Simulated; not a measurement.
# SiGe: Zr on a Ge site, part 2 of 4

What does Zr on a Ge site do to the electrons of SiGe (P6_3mc host)? The defect is relaxed in a supercell and its densities are compared with the perfect crystal's.

DFT PBE, scalar-relativistic, plane waves, PAW. Earlier steps stand in the parts before.

## 3. Relaxing the defect cell

Atoms within 3.2 Å of the site are nudged at random by about 0.03 Å, and the nearest get small starting moments, so that symmetry and spin can break.

Edit input.yaml of step 2 so:

```diff
@@ -6,3 +6,3 @@
   atoms:
-    - { symbol: Si, position: [0.60397, 0.270637, 0.0] }
+    - { symbol: Si, position: [0.6037835259, 0.2688887445, -0.0023656009], spin: 0.5 }
     - { symbol: Si, position: [0.10397, 0.770637, 0.0] }
@@ -19,4 +19,4 @@
     - { symbol: Si, position: [0.020637, 0.35397, 0.0] }
-    - { symbol: Si, position: [0.520637, 0.85397, 0.0] }
-    - { symbol: Si, position: [0.35397, 0.187303, 0.166667] }
+    - { symbol: Si, position: [0.5167001287, 0.8528435481, 0.0013321175], spin: 0.5 }
+    - { symbol: Si, position: [0.3528422618, 0.1827317631, 0.1641934247], spin: 0.5 }
     - { symbol: Si, position: [0.85397, 0.687303, 0.166667] }
@@ -29,4 +29,4 @@
     - { symbol: Si, position: [0.687304, 0.520637, 0.833333] }
-    - { symbol: Si, position: [0.187304, 0.020637, 0.833333] }
-    - { symbol: Ge, position: [0.416863, 0.083529, 0.0] }
+    - { symbol: Si, position: [0.1842192412, 0.0196207973, 0.8328247137], spin: 0.5 }
+    - { symbol: Zr, position: [0.4181392202, 0.082433082, 0.0006988283], spin: 0.5 }
     - { symbol: Ge, position: [0.916863, 0.583529, 0.0] }
@@ -54,2 +54,4 @@
     - { symbol: Ge, position: [0.000196, 0.83353, 0.833333] }
+magnetization:
+  spin_polarized: true
 basis:
@@ -67,5 +69,10 @@
   stress: false
-  eigenvalues: true
+  eigenvalues: false
   bader: false
-  write_density: true
+  write_density: false
   volumetric_format: npy
+  populations: true
+relax:
+  adjacent_minimum: "off"
+  max_steps: 30
+  f_tol: 0.05
```

Started as:

```bash
> dft run input.yaml --threads 8 --pin off --max-ram 16384MiB --backend cpu --events-out ev --progress --plain --runs-dir out
```

The log of the run:

```text
settings of this run that can trade accuracy for cost: output.eigenvalues: false. Do not mix this run's numbers with those of runs without the same settings; the input reference describes each key
Warning: RAYON_NUM_THREADS=8 ignored (pool sized by the plan → 8); use --threads N
Engine: dft, aarch64-unknown-linux-gnu
[... 2 set-up lines as earlier in the session ...]
Pseudopotential: Zr, paw, valence charge 12, recommended cutoff 420 eV (normal), Zr.paw
[... 2 set-up lines as earlier in the session ...]
  parameter kappa = 0.804
  parameter beta = 0.06672455060314922
  exchange = pbe_x(kappa = kappa, mu = beta*pi^2/3)
  correlation = pbe_c(beta = beta)
Crystal: 48 atoms, lattice volume = 1021.985 Å³
Basis set: ecut = 420 eV, 20009 PW (Γ), exchange–correlation on 128×128×180 points (8 copies of the dense FFT grid, shifted against one another)
Bands: 265, of which v1, the nominal top of the filled ones, is band 215 counted from 1 (214 counted from 0)
Symmetry: 1 space group operations
Space group: P1 (ITA 1), of the structure as read, at distance tolerance 1.0e-4 Å
Magnetic group: BNS 1.1 (UNI 1), of the structure as read, at distance tolerance 1.0e-4 Å
k-points: 8
Non-local potential: Si, projectors of the file, l = 0: 2, l = 1: 2, l = 2: 2
Non-local potential: Zr, projectors of the file, l = 0: 3, l = 1: 2, l = 2: 2, l = 3: 2
Non-local potential: Ge, projectors of the file, l = 0: 2, l = 1: 2, l = 2: 3, l = 3: 1
PAW form: soft (Blöchl's): semilocal exchange-correlation on the pseudo side does not see the compensation charge
PAW one-centre angular grid: Si, 110 points (default); XC on 64 Gauss nodes
PAW one-centre angular grid: Zr, 590 points (default); XC on 64 Gauss nodes
PAW one-centre angular grid: Ge, 590 points (default); XC on 64 Gauss nodes
Initial density: superposition of atomic densities (chi_scale 0.1, normalization cell, long waves kept (reshape's long-wave potential 0.20 eV rms))
Starting moments: Σ|m| = 2.5 μB on 5 of 48 sites
Initial wavefunctions: pseudopotential atomic-orbital guess
Functional: x = pbe(κ = 0.804, μ = 0.2195149727645171), c = pbe(β = 0.06672455060314922)
SCF iter   1: F=—  HF=-118216.167316 eV  |F-HF|=—  |Δ(HF+E_count)|=         —  Δρ=2.27e-2 (↑2.15e-2 ↓2.27e-2)  dr2=4.52e1  dr2_m=5.65e-2  M=0.752 μB ∫|m|=1.017 μB  β_m=0.30  ethr=3.10e-3  ⟨swp⟩=5.9  Hψ=16247  notcnv=0  defer=83
Mixer restart at iter 1: flushing history
preconditioner: auto → Kerker (q_TF=auto, 2.362 Å⁻¹)  [metal: Δε(μ)=0.010 eV  Ē_g=18.070 eV  σ=0.050 eV  W_gap=0.12  n_scr=220 (ndim 8)  ℏωp=23.9 eV  f_vac=0.000  D(μ)=7.67/eV (n_scr^D=32)]
spin=Collinear: Kerker preconditioning applied to the charge; magnetization (m = ρ↑ − ρ↓) channel mixes plain (no charge-response kernel on spin).
SCF iter   2: F=—  HF=-118220.536609 eV  |F-HF|=—  |Δ(HF+E_count)|=    4.37e0  Δρ=1.79e-2 (↑1.69e-2 ↓1.79e-2)  dr2=3.17e1  dr2_m=3.16e-2  M=0.736 μB ∫|m|=0.951 μB  β_m=0.64  ethr=3.10e-3  ⟨swp⟩=3.0  Hψ=5075  notcnv=0  defer=359
SCF iter   3: F=—  HF=-118221.392892 eV  |F-HF|=—  |Δ(HF+E_count)|=   8.56e-1  Δρ=4.82e-3 (↑4.82e-3 ↓3.75e-3)  dr2=2.05e0  dr2_m=2.39e-2  M=0.006 μB ∫|m|=0.437 μB  β_m=0.70  ethr=3.10e-3  ⟨swp⟩=3.2  Hψ=7936  notcnv=0  defer=685
SCF iter   4: F=—  HF=-118222.412454 eV  |F-HF|=—  |Δ(HF+E_count)|=    1.02e0  Δρ=3.11e-3 (↑3.11e-3 ↓2.37e-3)  dr2=8.76e-1  dr2_m=4.46e-3  M=0.000 μB ∫|m|=0.208 μB  β_m=0.74  ethr=4.78e-4  ⟨swp⟩=2.4  Hψ=8434  notcnv=0  defer=696
SCF iter   5: F=—  HF=-118222.418793 eV  |F-HF|=—  |Δ(HF+E_count)|=   6.34e-3  Δρ=1.29e-3 (↑1.29e-3 ↓1.27e-3)  dr2=1.89e-1  dr2_m=3.20e-4  M=0.000 μB ∫|m|=0.069 μB  β_m=0.85  ethr=2.04e-4  ⟨swp⟩=3.0  Hψ=7879  notcnv=0  defer=696
preconditioner: auto → Resta (q_TF=auto, 2.362 Å⁻¹)  ε∞=5.1  [insulator: Δε(μ)=0.366 eV  Ē_g=7.914 eV  σ=0.050 eV  W_gap=1.00  n_scr=220 (ndim 8)  ℏωp=16.1 eV  f_vac=0.001  D(μ)=0.00/eV (n_scr^D=0)  ε∞_Penn≈5.1]
spin=Collinear: Resta preconditioning applied to the charge; magnetization (m = ρ↑ − ρ↓) channel mixes plain (no charge-response kernel on spin).
SCF iter   6: F=—  HF=-118222.485764 eV  |F-HF|=—  |Δ(HF+E_count)|=         —  Δρ=5.94e-4 (↑5.94e-4 ↓5.29e-4)  dr2=3.02e-2  dr2_m=8.16e-5  M=-0.000 μB ∫|m|=0.015 μB  β_m=0.85  ethr=4.38e-5  ⟨swp⟩=2.6  Hψ=6429  notcnv=0  defer=694
SCF iter   7: F=—  HF=-118222.498665 eV  |F-HF|=—  |Δ(HF+E_count)|=   1.29e-2  Δρ=2.09e-4 (↑2.09e-4 ↓2.03e-4)  dr2=3.57e-3  dr2_m=8.95e-6  M=-0.000 μB ∫|m|=0.007 μB  β_m=0.93  ethr=7.01e-6  ⟨swp⟩=2.0  Hψ=7765  notcnv=0  defer=694
SCF iter   8: F=—  HF=-118222.501090 eV  |F-HF|=—  |Δ(HF+E_count)|=   2.42e-3  Δρ=9.08e-5 (↑9.08e-5 ↓8.12e-5)  dr2=1.06e-3  dr2_m=2.49e-6  M=-0.000 μB ∫|m|=0.003 μB  β_m=0.91  ethr=8.31e-7  ⟨swp⟩=2.0  Hψ=7752  notcnv=0  defer=694
SCF iter   9: F=—  HF=-118222.501442 eV  |F-HF|=—  |Δ(HF+E_count)|=   3.52e-4  Δρ=3.30e-5 (↑3.30e-5 ↓2.71e-5)  dr2=8.10e-5  dr2_m=7.35e-7  M=-0.000 μB ∫|m|=0.002 μB  β_m=0.85  ethr=2.47e-7  ⟨swp⟩=2.0  Hψ=7600  notcnv=0  defer=694
SCF iter  10: F=—  HF=-118222.501473 eV  |F-HF|=—  |Δ(HF+E_count)|=   3.16e-5  Δρ=1.34e-5 (↑1.34e-5 ↓1.24e-5)  dr2=9.27e-6  dr2_m=2.05e-7  M=-0.000 μB ∫|m|=0.001 μB  β_m=0.82  ethr=1.88e-8  ⟨swp⟩=2.0  Hψ=7671  notcnv=0  defer=694
SCF iter  11: F=-118222.501477 eV  HF=-118222.501480 eV  |F-HF|=2.92e-6  |Δ(HF+E_count)|=   6.59e-6  Δρ=5.61e-6 (↑4.82e-6 ↓5.61e-6)  dr2=4.29e-6  dr2_m=9.03e-9  M=-0.000 μB ∫|m|=0.000 μB  ethr=2.16e-9  ⟨swp⟩=1.0  Hψ=11952  notcnv=0
WARN: the starting moments were not kept: the SCF closed with an absolute magnetisation of 4.1e-4 μB, where they sum to 2.5 μB in size (5 sites). That is at most 0.1 of that sum. Measured as dr2_m measures the in/out step, that magnetisation stands 2.7e-9 eV from none, at or under the dr2_threshold of 6.3e-5 eV: it is no larger than a step whose dr2_m would equal this threshold. The system may hold no moment; this SCF shows only that its start led to no more than that. To try another start: raise the starting moments (crystal.atoms[].spin, magnetization.per_species, magnetization.initial_magnetization, or on a non-collinear deck that types none of these the spinor_matrix: blocks that start its atoms; where the total moment is fixed, keep their sum and leave initial_magnetization as it is; typed ones take the place of any that the run laid by itself, positive ones on a crystal's lanthanoids without a Hubbard term where scf.initial_density.shell_occupations: [] is typed) or, if the notice of its spin-set hold's release reads "site moments contracting" or "site moments show no strong build", lengthen the hold (scf.mixing.spin_hold: { on: { confirm: 4 } }). Each may lead to a state that holds a moment. A second SCF, from the converged charge density, with the starting moments and any scf.initial_density.shell_occupations laid on it anew, would have followed, and was not run: the deck does not ask for one (magnetization.retry_lost_moments is false, the default). To let it run, set magnetization.retry_lost_moments: true and run the deck again, where that key's refused combinations let it; where memory then withholds it, that run's warning says so.
SCF 1 converged in 11 iterations: F = -118222.501477 eV  dr2 = 4.29e-6
relax step   1: F+E_penalty+E_count = -118222.50147698 eV  Δ(F+E_penalty+E_count) = +0.000e0 eV  max|allowed force component| = 2.794e0 eV/Å  Δτ_max = 0.0000 Å  (11 SCF iters, dr2 threshold 6.25e-5 eV, accepted)
[... 15 lines left out ...]
relax step   2: F+E_penalty+E_count = -118223.52019811 eV  Δ(F+E_penalty+E_count) = -1.019e0 eV  max|allowed force component| = 1.878e-1 eV/Å  Δτ_max = 0.1979 Å  (6 SCF iters, dr2 threshold 1.00e-4 eV, accepted)
[... 25 lines left out ...]
relax step   4: F+E_penalty+E_count = -118223.54552214 eV  Δ(F+E_penalty+E_count) = -1.349e-2 eV  max|allowed force component| = 1.976e-2 eV/Å  Δτ_max = 0.0199 Å  (6 SCF iters, dr2 threshold 2.53e-6 eV, accepted)
[... 8 lines left out ...]
relax step   5: F+E_penalty+E_count = -118223.54552245 eV  Δ(F+E_penalty+E_count) = -3.172e-7 eV  max|allowed force component| = 1.977e-2 eV/Å  Δτ_max = 0.0000 Å  (3 SCF iters, accepted)
SCF converged after 3 iterations
Magnetization: 0.0000 μB (215.0000 up, 215.0000 down)
Absolute magnetization: 0.0000 μB (∫|ρ↑−ρ↓|, with the PAW one-centre terms)
Spin contamination: 0.0000 ħ² per cell (⟨S²⟩ above its minimum at these occupations)
Per-site moments (μB) at R_I (Å): [(-4.865033708747058e-7, 0.9853705292600606), (7.967766468988854e-8, 0.9921841558226798), (-3.5173973480818503e-9, 0.9842151449336893), (4.1418814223861407e-8, 0.9849307588541606), (-6.58176324721575e-11, 0.9840378875360745), (9.240801106138533e-8, 0.9867342996193309), (7.61583254242448e-10, 0.9870501399841746), (1.4820392794119352e-8, 0.9871065930570488), (4.095121658770684e-8, 0.9839355804213616), (1.2355963262382387e-7, 0.9866442207773451), (5.5076168351664955e-8, 0.9849184131476398), (3.68392592937677e-8, 0.9841064908315711), (-4.788726626790026e-8, 0.9872860168459774), (-5.177307402840524e-7, 0.9825717131214122), (-2.1969868514501044e-7, 0.981327213370591), (-2.085308085679338e-7, 0.9793509709545625), (-1.631578497739625e-9, 0.9862701267633545), (-4.5792973445936105e-8, 0.9794938909769665), (-3.640779890805098e-9, 0.9791966995283184), (-6.550023402075293e-8, 0.9793206120072736), (-2.701013726382758e-9, 0.9862548045265345), (-2.20059309883727e-8, 0.9794671090920303), (-6.954607029857428e-8, 0.9793664809481761), (2.2892114189323444e-7, 0.9814223970378216), (8.831576853096852e-7, 1.062982130464131), (-7.40466491202805e-8, 0.9899570310637877), (6.216035025883188e-8, 0.9825881591743204), (7.224792923364704e-8, 0.981327213370591), (2.989227334255689e-9, 0.9791966995283184), (1.6326327930739124e-8, 0.9829802666503555), (-1.876844353740558e-8, 0.9858208473219038), (-2.5240356633241978e-8, 0.9858300224039145), (1.485964659486092e-8, 0.9793206120072736), (-8.200008917938687e-8, 0.9829975567892435), (-4.9662945368908774e-8, 0.9814223970378216), (1.1443190188864308e-7, 0.9825717131214122), (1.0153826070011909e-7, 0.9853705292600606), (1.1871310103799184e-7, 0.9843646879536968), (1.2938265709300927e-9, 0.9840378875360745), (6.653863488144275e-8, 0.9858759144799808), (-9.124659350068787e-10, 0.986512112624604), (-1.3061283006975058e-8, 0.9871065930570488), (-1.0389348055902606e-8, 0.9867342996193309), (-3.452147358121964e-9, 0.9866442207773451), (-4.3586094342410405e-9, 0.9865833263768128), (-1.8223227272171045e-8, 0.9870501399841746), (1.1970958609340707e-7, 0.9856733706787607), (-1.620617628559583e-7, 0.9839355804213616)]
Free energy (F): -118223.545522 eV
Harris-Foulkes:  -118223.545522 eV  (|F-HF|=6.18e-9)
Internal energy: -118223.545522 eV  (E = F + TS)
E sigma→0 (E₀):  -118223.545522 eV
Fermi energy:    7.849884 eV
--- Per-component energies (eV) ---
  E_band       = -3594.903912
  E_kinetic    = 3874.254583
  E_local      = -61953.843740  (includes V_loc(G=0)·N_el)
  E_nonlocal   = 10346.614482
  E_hartree    = 27152.179355
  E_xc         = -3228.058036
  E_vxc        = -2804.321290  (∫ρ·V_xc dr)
  E_paw        = -61730.164485  (= ΣΔE_a)
  E_vpaw       = -7361.974238  (= ΣTr[D̂ρ^β])
  E_aug_tail   = 0.007519  (compensation charges beyond the density's cutoff)
  E_ewald      = -32684.535201
  E_smearing   = -0.000000  (= −TS)
  E_closure    = -0.000000  (closes the sum)
  Σ components = -118223.545522   (vs F -118223.545522, Δ=0.00e0)
--- Forces (eV/Å), atoms counted from 1 ---
  atom   1  Si    -0.00092339     0.00477995     0.00770558
  atom   2  Si    -0.00310591     0.00231153     0.01542185
  atom   3  Si     0.00085999     0.00489784     0.00280921
  atom   4  Si    -0.00447420    -0.00029272     0.00103001
  atom   5  Si     0.00154294     0.00014682    -0.00302891
  atom   6  Si    -0.00100845     0.00238955     0.00210555
  atom   7  Si    -0.00034283     0.00065122    -0.00343260
  atom   8  Si    -0.00364075    -0.00064421    -0.00476624
  atom   9  Si    -0.00251721    -0.00194281    -0.00097695
  atom  10  Si    -0.00087529     0.00246223     0.00156161
  atom  11  Si    -0.00272472     0.00526959     0.00064101
  atom  12  Si     0.00144690    -0.00356576     0.00517193
  atom  13  Si    -0.00995820     0.00759475    -0.00930230
  atom  14  Si     0.00286098    -0.00224557    -0.00496449
  atom  15  Si    -0.00992962    -0.00498173    -0.00209013
  atom  16  Si    -0.00158577     0.00155587     0.00442353
  atom  17  Si    -0.00127510    -0.00219666    -0.01110539
  atom  18  Si     0.00331370     0.00359729    -0.00043205
  atom  19  Si     0.00426525    -0.00489642    -0.00282858
  atom  20  Si     0.00655633    -0.00047255    -0.00069180
  atom  21  Si     0.00143848     0.00412219    -0.01152819
  atom  22  Si    -0.00108860    -0.00468951     0.00036557
  atom  23  Si    -0.00079478    -0.00147245     0.00586887
  atom  24  Si     0.00035047     0.01393135    -0.00113611
  atom  25  Zr     0.00704181    -0.00582142    -0.01976670
  atom  26  Ge     0.01016143    -0.00846016    -0.01410953
  atom  27  Ge    -0.00444325     0.00497566    -0.00153482
  atom  28  Ge     0.00081219    -0.00603003     0.00176350
  atom  29  Ge    -0.00212291    -0.00318668     0.00127921
  atom  30  Ge     0.00067502     0.00430653     0.00173725
  atom  31  Ge    -0.00526045    -0.00343021     0.00170723
  atom  32  Ge     0.00025242     0.00735262     0.00165987
  atom  33  Ge     0.00205366     0.00014700     0.00116021
  atom  34  Ge    -0.00097168    -0.00198881     0.00421970
  atom  35  Ge     0.00288587     0.00040271     0.00078082
  atom  36  Ge    -0.00649212     0.00081886     0.00066621
  atom  37  Ge     0.00276557    -0.00465027     0.00522422
  atom  38  Ge     0.00194734    -0.00010803    -0.00184793
  atom  39  Ge     0.00088767    -0.00093839     0.00234781
  atom  40  Ge     0.00017631    -0.00449441    -0.00054133
  atom  41  Ge     0.00104327    -0.00373715     0.00500476
  atom  42  Ge     0.00052114     0.00024892     0.00111823
  atom  43  Ge    -0.00083461     0.00148267     0.00353159
  atom  44  Ge    -0.00112690    -0.00258188     0.00342622
  atom  45  Ge     0.00581276    -0.00138887     0.00533408
  atom  46  Ge     0.00080957     0.00008127     0.00074510
  atom  47  Ge     0.00333406     0.00006380     0.00165240
  atom  48  Ge     0.00165217     0.00067294     0.00369570
  max |Σ_I F_I| component: 7.48e-5 eV/Å
--- Relaxed structure (5 steps of the walk, 5 accepted, 0 SCFs on fresh bases) ---
  F+E_penalty+E_count = -118223.54552245 eV   max|allowed force component| = 1.977e-2 eV/Å
  atoms:
    - { symbol: Si, position: [0.6162978569518941, 0.28228478748250513, -0.00010140983517577251] }
    - { symbol: Si, position: [0.1054053350618977, 0.7718762627298057, -7.67523887001409e-5] }
    - { symbol: Si, position: [0.9348845060078683, 0.10462580476237626, 0.16638628806868946] }
    - { symbol: Si, position: [0.43883545420920456, 0.6028177891741064, 0.16879622026300803] }
    - { symbol: Si, position: [0.2711921915018287, 0.9361732480786603, 0.3351915211996278] }
    - { symbol: Si, position: [0.770554386345037, 0.4380331685685066, 0.3333172500386566] }
    - { symbol: Si, position: [0.6035660959246865, 0.7700686201233071, 0.499906989982968] }
    - { symbol: Si, position: [0.10358948064585748, 0.27014179381665293, 0.49996555480285587] }
    - { symbol: Si, position: [0.9358776725581064, 0.6008519725314314, 0.6646733928239253] }
    - { symbol: Si, position: [0.43713879432513264, 0.10454789135215202, 0.6664852575315711] }
    - { symbol: Si, position: [0.26996498152389303, 0.43395257316648117, 0.8310668788259971] }
    - { symbol: Si, position: [0.7683918922831356, 0.9380254704432391, 0.8334680239142984] }
    - { symbol: Si, position: [0.024981707272880738, 0.35615635712259, -6.223574837180279e-5] }
    - { symbol: Si, position: [0.5263090296678767, 0.8326334470601636, -5.620571547490516e-5] }
    - { symbol: Si, position: [0.34762896543480637, 0.1937943309172119, 0.18035648571921908] }
    - { symbol: Si, position: [0.8593767096952056, 0.690290740336636, 0.1687879018021229] }
    - { symbol: Si, position: [0.6870276999677405, 0.021077874640914346, 0.33395525063959586] }
    - { symbol: Si, position: [0.18577828801724966, 0.522121948887353, 0.33535307713651175] }
    - { symbol: Si, position: [0.01868696240516282, 0.8531337001780064, 0.49793327375130503] }
    - { symbol: Si, position: [0.5207152469502667, 0.35509384362668933, 0.5019358660709203] }
    - { symbol: Si, position: [0.3529927372427002, 0.6869903898690731, 0.6658793109112693] }
    - { symbol: Si, position: [0.8503748757150842, 0.1866401375236991, 0.6645293754195837] }
    - { symbol: Si, position: [0.6905525368868868, 0.5213449718393793, 0.8311504402412093] }
    - { symbol: Si, position: [0.16716002150670556, 0.013312845516260163, 0.8194625973697632] }
    - { symbol: Zr, position: [0.4163689668286954, 0.08275727042960568, -8.306513193180598e-5] }
    - { symbol: Ge, position: [0.9180783218064762, 0.5846517410708701, -1.5212354222346458e-5] }
    - { symbol: Ge, position: [0.7527393957229359, 0.9171849003147088, 0.16882671644749694] }
    - { symbol: Ge, position: [0.24983506223522772, 0.4209799727260057, 0.16985781285889445] }
    - { symbol: Ge, position: [0.08532747361221182, 0.7506477309236806, 0.3347767421368571] }
    - { symbol: Ge, position: [0.5863191454176453, 0.2525909156383983, 0.3372089035874646] }
    - { symbol: Ge, position: [0.4168677520574623, 0.5834294103454358, 0.5000639180947135] }
    - { symbol: Ge, position: [0.9167081140307533, 0.0833369528581169, 0.4997837307929423] }
    - { symbol: Ge, position: [0.7504925631867194, 0.41574135061581263, 0.6651458676279208] }
    - { symbol: Ge, position: [0.24901145191961532, 0.9152229861797083, 0.6626165176492782] }
    - { symbol: Ge, position: [0.07993522277599394, 0.25107178838732247, 0.8300430763921212] }
    - { symbol: Ge, position: [0.5837957979687871, 0.7481549778864347, 0.8310412075667262] }
    - { symbol: Ge, position: [0.8399495948994384, 0.16865398327835557, -8.490981316247592e-5] }
    - { symbol: Ge, position: [0.331159982390928, 0.6584951644510099, -6.98123486326252e-5] }
    - { symbol: Ge, position: [0.16283093025719902, -0.0015689327450465703, 0.16954266084311476] }
    - { symbol: Ge, position: [0.6712409597820511, 0.5057536828531075, 0.16880266330201152] }
    - { symbol: Ge, position: [0.5006012907053725, 0.833956680962433, 0.3336600057378531] }
    - { symbol: Ge, position: [-0.00042561620148064453, 0.3334705499398761, 0.33376167941177626] }
    - { symbol: Ge, position: [0.8332552949306344, 0.6671898373678173, 0.49974322972682456] }
    - { symbol: Ge, position: [0.3334480395158815, 0.1673923109803731, 0.5001270117672785] }
    - { symbol: Ge, position: [0.16686550890864274, 0.5002163035820709, 0.6662188898777269] }
    - { symbol: Ge, position: [0.6657553660359457, -0.0004257164236070958, 0.6661120531333541] }
    - { symbol: Ge, position: [0.5022944871635014, 0.3367747528370134, 0.8310085542284931] }
    - { symbol: Ge, position: [-0.006810156251744769, 0.8287613507932979, 0.8302908889397269] }
--- Löwdin populations: 48 sites ---
  site symbol       q [e]    m [muB]
     0     Si      4.1214    -0.0000
     1     Si      3.9012     0.0000
     2     Si      3.8820    -0.0000
     3     Si      3.8818     0.0000
     4     Si      3.8867    -0.0000
     5     Si      3.8827     0.0000
     6     Si      3.8867     0.0000
     7     Si      3.8867     0.0000
     8     Si      3.8867     0.0000
     9     Si      3.8827     0.0000
    10     Si      3.8818     0.0000
    11     Si      3.8821     0.0000
    12     Si      3.8854    -0.0000
    13     Si      4.1217    -0.0000
    14     Si      4.1232    -0.0000
    15     Si      3.8814    -0.0000
    16     Si      3.8836    -0.0000
    17     Si      3.8825    -0.0000
    18     Si      3.8811     0.0000
    19     Si      3.8811    -0.0000
    20     Si      3.8836    -0.0000
    21     Si      3.8825     0.0000
    22     Si      3.8814    -0.0000
    23     Si      4.1232     0.0000
    24     Zr     11.2988     0.0000
    25     Ge     14.0567    -0.0000
    26     Ge     14.0474     0.0000
    27     Ge     14.0462     0.0000
    28     Ge     14.0631     0.0000
    29     Ge     14.0463     0.0000
    30     Ge     14.0543     0.0000
    31     Ge     14.0543    -0.0000
    32     Ge     14.0631     0.0000
    33     Ge     14.0463    -0.0000
    34     Ge     14.0462    -0.0000
    35     Ge     14.0474     0.0000
    36     Ge     14.0434     0.0000
    37     Ge     14.0401     0.0000
    38     Ge     14.0401     0.0000
    39     Ge     14.0437     0.0000
    40     Ge     14.0523    -0.0000
    41     Ge     14.0510    -0.0000
    42     Ge     14.0517    -0.0000
    43     Ge     14.0517    -0.0000
    44     Ge     14.0523    -0.0000
    45     Ge     14.0510    -0.0000
    46     Ge     14.0438     0.0000
    47     Ge     14.0401    -0.0000
  spilling = 0.003245 (of n_electrons = 430.000000)
settings of this run that can trade accuracy for cost: output.eigenvalues: false. Do not mix this run's numbers with those of runs without the same settings; the input reference describes each key
```

Run time: 3.7 min. Hardware: 8 threads of Arm Neoverse V2, shared host; peak memory 10 GiB.

| step | energy from step 1 (eV) | largest force component (eV/Å) |
| --- | --- | --- |
| 1 | 0.000 | 2.794 |
| 2 | -1.019 | 0.188 |
| 3 | -1.031 | 0.201 |
| 4 | -1.044 | 0.020 |
| 5 | -1.044 | 0.020 |

[end of part 2 of 4]
